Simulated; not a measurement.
# GaAs+ (quartet): one geometry, many settings at distance Ga1–As2 = 2.468 Å, part 2 of 2

Gaussian basis; the settings change from run to run. The steps go on from the part before.

### 10 MRCISD+Q(relaxed)(5,5)/STO-3G

in.yaml reads:

```yaml
crystal:
  periodic: [false, false, false]
  atoms:
    - {symbol: Ga, position_ang: [0.000000, 0.000000, 0.000000]}
    - {symbol: As, position_ang: [0.000000, 0.000000, 2.468000]}
basis:
  gaussian: {orbitals: STO-3G, fitting: {mean_field: def2-universal-jkfit}}
total_charge: 1
magnetization: {spin_polarized: false, initial_magnetization: 3}
correlation: {method: fic_mrcisd_q_relaxed, electrons: outside_noble_gas, active_space: {window: {electrons: 5, orbitals: 5}, states: [{multiplicity: 4, weights: [1, 1, 1]}, {multiplicity: 6, weights: [1]}]}}
```

Command:

```console
dft run in.yaml --threads 1 --pin off --events-out ev --progress --plain --max-ram 2393MiB
```

The log of the run:

```text
Functional definition: HF
  name "HF"
  cite "Fock, Z. Phys. 61, 126 (1930) doi:10.1007/BF01340294"
  parent pbe
  exchange = exact_x
  correlation = 0
532 factors; integrals over basis functions are off by at most 1.7e-2 eV
mean field evaluation 1: about -111832.7158 eV, gradient 2.4e1 eV
mean field evaluation 2: about -111824.8626 eV, gradient 3.1e1 eV
mean field evaluation 4: about -111837.4100 eV, gradient 3.9e0 eV
mean field evaluation 8: about -111836.7312 eV, gradient 6.7e0 eV
mean field evaluation 16: about -111837.3388 eV, gradient 1.1e1 eV
mean field evaluation 32: about -111838.8053 eV, gradient 3.2e-4 eV
mean field evaluation 64: about -111839.5988 eV, gradient 4.6e0 eV
mean field evaluation 96: about -111840.1763 eV, gradient 6.4e-1 eV
mean field evaluation 128: about -111840.3251 eV, gradient 1.4e-1 eV
mean field evaluation 160: about -111836.8020 eV, gradient 6.5e0 eV
mean field -111840.32666391 eV, -4110.0561968025 hartree, gradient 1.2e-6 eV, S^2 3.750000; 24 other end points of the search recorded, 0 dependent functions left out
reference -111840.32666391 eV, -4110.0561968025 hartree; 33, 30 occupied and 3, 6 virtual orbitals, 532 factors
state -111840.45893527 eV, -4110.0610576853 hartree
state -111840.30162319 eV, -4110.0552765729 hartree
state -111839.90575368 eV, -4110.0407286370 hartree
contracted CI cycle   1: correlation 0.00000000 eV, 0.0000000000 hartree, residual 5.22e0 eV
contracted CI cycle   2: correlation -1.24618872 eV, -0.0457965906 hartree, residual 1.65e0 eV
contracted CI cycle   3: correlation -1.40464231 eV, -0.0516196529 hartree, residual 8.67e-1 eV
contracted CI cycle   4: correlation -1.45195788 eV, -0.0533584679 hartree, residual 5.38e-1 eV
contracted CI cycle   5: correlation -1.46994162 eV, -0.0540193580 hartree, residual 3.68e-1 eV
contracted CI cycle   6: correlation -1.47799336 eV, -0.0543152542 hartree, residual 1.61e-1 eV
contracted CI cycle   7: correlation -1.47950846 eV, -0.0543709330 hartree, residual 7.85e-2 eV
contracted CI cycle   8: correlation -1.47984977 eV, -0.0543834761 hartree, residual 4.08e-2 eV
contracted CI cycle   9: correlation -1.47995415 eV, -0.0543873119 hartree, residual 2.29e-2 eV
contracted CI cycle  10: correlation -1.47998339 eV, -0.0543883864 hartree, residual 1.47e-2 eV
contracted CI cycle  11: correlation -1.47999638 eV, -0.0543888637 hartree, residual 7.74e-3 eV
contracted CI cycle  12: correlation -1.47999985 eV, -0.0543889912 hartree, residual 3.23e-3 eV
contracted CI cycle  13: correlation -1.48000036 eV, -0.0543890100 hartree, residual 1.23e-3 eV
state -111840.45893527 eV, -4110.0610576853 hartree; corrected -111842.11853605 eV, -4110.1220468891 hartree
contracted CI cycle   1: correlation 0.00000000 eV, 0.0000000000 hartree, residual 5.50e0 eV
contracted CI cycle   2: correlation -1.38452831 eV, -0.0508804770 hartree, residual 1.62e0 eV
contracted CI cycle   3: correlation -1.56106445 eV, -0.0573680603 hartree, residual 8.38e-1 eV
contracted CI cycle   4: correlation -1.60936833 eV, -0.0591431954 hartree, residual 4.14e-1 eV
contracted CI cycle   5: correlation -1.62018651 eV, -0.0595407559 hartree, residual 2.13e-1 eV
contracted CI cycle   6: correlation -1.62285391 eV, -0.0596387810 hartree, residual 1.20e-1 eV
contracted CI cycle   7: correlation -1.62354583 eV, -0.0596642087 hartree, residual 4.74e-2 eV
contracted CI cycle   8: correlation -1.62367046 eV, -0.0596687889 hartree, residual 1.81e-2 eV
contracted CI cycle   9: correlation -1.62368441 eV, -0.0596693014 hartree, residual 6.88e-3 eV
contracted CI cycle  10: correlation -1.62368649 eV, -0.0596693781 hartree, residual 2.46e-3 eV
contracted CI cycle  11: correlation -1.62368677 eV, -0.0596693884 hartree, residual 9.20e-4 eV
state -111840.30162319 eV, -4110.0552765729 hartree; corrected -111842.12448159 eV, -4110.1222653835 hartree
contracted CI cycle   1: correlation -0.00000000 eV, -0.0000000000 hartree, residual 4.44e0 eV
contracted CI cycle   2: correlation -0.99250385 eV, -0.0364738437 hartree, residual 1.22e0 eV
contracted CI cycle   3: correlation -1.09078284 eV, -0.0400855299 hartree, residual 7.84e-1 eV
contracted CI cycle   4: correlation -1.12536642 eV, -0.0413564532 hartree, residual 5.64e-1 eV
contracted CI cycle   5: correlation -1.14808136 eV, -0.0421912119 hartree, residual 3.88e-1 eV
contracted CI cycle   6: correlation -1.16405559 eV, -0.0427782541 hartree, residual 3.57e-1 eV
contracted CI cycle   7: correlation -1.18562548 eV, -0.0435709327 hartree, residual 4.99e-1 eV
contracted CI cycle   8: correlation -1.21185231 eV, -0.0445347511 hartree, residual 5.73e-1 eV
contracted CI cycle   9: correlation -0.97667348 eV, -0.0358920882 hartree, residual 1.27e0 eV
contracted CI cycle  10: correlation -1.03213481 eV, -0.0379302545 hartree, residual 5.76e-1 eV
contracted CI cycle  11: correlation -1.04810302 eV, -0.0385170755 hartree, residual 3.37e-1 eV
contracted CI cycle  12: correlation -1.05360569 eV, -0.0387192951 hartree, residual 1.82e-1 eV
contracted CI cycle  13: correlation -1.05573452 eV, -0.0387975278 hartree, residual 1.08e-1 eV
contracted CI cycle  14: correlation -1.05638723 eV, -0.0388215145 hartree, residual 6.68e-2 eV
contracted CI cycle  15: correlation -1.05663822 eV, -0.0388307383 hartree, residual 4.88e-2 eV
contracted CI cycle  16: correlation -1.05688782 eV, -0.0388399111 hartree, residual 4.71e-2 eV
contracted CI cycle  17: correlation -1.05720654 eV, -0.0388516239 hartree, residual 6.11e-2 eV
contracted CI cycle  18: correlation -1.06046815 eV, -0.0389714857 hartree, residual 5.37e-1 eV
contracted CI cycle  19: correlation -1.05611330 eV, -0.0388114481 hartree, residual 8.35e-2 eV
contracted CI cycle  20: correlation -1.05635230 eV, -0.0388202311 hartree, residual 4.23e-2 eV
contracted CI cycle  21: correlation -1.05645304 eV, -0.0388239330 hartree, residual 2.09e-2 eV
contracted CI cycle  22: correlation -1.05647666 eV, -0.0388248011 hartree, residual 7.50e-3 eV
contracted CI cycle  23: correlation -1.05647904 eV, -0.0388248885 hartree, residual 2.78e-3 eV
contracted CI cycle  24: correlation -1.05647951 eV, -0.0388249059 hartree, residual 1.40e-3 eV
contracted CI cycle  25: correlation -1.05647967 eV, -0.0388249118 hartree, residual 1.20e-3 eV
contracted CI cycle  26: correlation -1.05647980 eV, -0.0388249166 hartree, residual 1.59e-3 eV
contracted CI cycle  27: correlation -1.05648048 eV, -0.0388249414 hartree, residual 4.87e-3 eV
contracted CI cycle  28: correlation -1.05647910 eV, -0.0388248909 hartree, residual 2.28e-3 eV
contracted CI cycle  29: correlation -1.05647929 eV, -0.0388248979 hartree, residual 7.98e-4 eV
contracted CI cycle  30: correlation -1.05647933 eV, -0.0388248994 hartree, residual 4.42e-4 eV
state -111839.90575368 eV, -4110.0407286370 hartree; corrected -111841.04110254 eV, -4110.0824519378 hartree
state -111840.13189641 eV, -4110.0490392290 hartree
contracted CI cycle   1: correlation 0.00000000 eV, 0.0000000000 hartree, residual 4.39e0 eV
contracted CI cycle   2: correlation -0.97512583 eV, -0.0358352133 hartree, residual 1.16e0 eV
contracted CI cycle   3: correlation -1.07353647 eV, -0.0394517376 hartree, residual 5.89e-1 eV
contracted CI cycle   4: correlation -1.10011227 eV, -0.0404283803 hartree, residual 2.45e-1 eV
contracted CI cycle   5: correlation -1.10398737 eV, -0.0405707877 hartree, residual 9.15e-2 eV
contracted CI cycle   6: correlation -1.10470090 eV, -0.0405970092 hartree, residual 4.41e-2 eV
contracted CI cycle   7: correlation -1.10487314 eV, -0.0406033390 hartree, residual 2.22e-2 eV
contracted CI cycle   8: correlation -1.10491071 eV, -0.0406047197 hartree, residual 7.80e-3 eV
contracted CI cycle   9: correlation -1.10491377 eV, -0.0406048321 hartree, residual 2.18e-3 eV
contracted CI cycle  10: correlation -1.10491398 eV, -0.0406048400 hartree, residual 6.59e-4 eV
state -111840.13189641 eV, -4110.0490392290 hartree; corrected -111841.34038898 eV, -4110.0934505116 hartree
Total energy: -111841.65612729 eV, -4110.1050536805 hartree
```

Wall time 24 s (1 thread of Arm Neoverse V1, shared host).

From the report: 11 determinants; active occupations (of the averaged states) 1.24, 1.15, 1.00, 1.00, 0.61.

### 11 The runs in one table

 † marks a result that the program doubts.

```
                                                 level         correlated  functions   energy (eV)   time
                             CCSD(T) on ROHF/def2-SVPD  outside noble gas         76  -113112.3916  5.5 s
                                             HF/6-31G*                            70  -113107.7325  1.8 s
                                           HF/def2-SVP                            64  -113108.8708  1.4 s
                                   MP2 on UHF/def2-SVP  outside noble gas         64  -113111.4943  2.2 s
                                BCCD(T) on ROHF/STO-3G            valence         36  -111842.1095  3.9 s
                                   CASCI(3,4)/STO-3G †                            36  -111840.3166    6 s
                                NEVPT2(11,7)/cc-pVDZ †            valence         54  -113124.9644   20 s
                             BCCD(T) on UHF/def2-mTZVP  outside noble gas         72  -113126.6106   19 s
MRCISD+Q(relaxed)(5,5)/STO-3G (mean of several states)  outside noble gas         36  -111841.6561   24 s
```

### 12 Outcome

The summary covers parts 1 to 2.

| quantity | value |
| --- | --- |
| runs | 9 |
| quickest | HF/def2-SVP, 1.4 s |
| slowest | MRCISD+Q(relaxed)(5,5)/STO-3G (mean of several states), 24 s |

**Reading.** Total energies in different bases, with other cores or another treatment of relativity can't be set against each other. MRCISD+Q(relaxed)(5,5)/STO-3G (mean of several states) took 18 times as long as HF/def2-SVP; the jobs differ in more than the method.
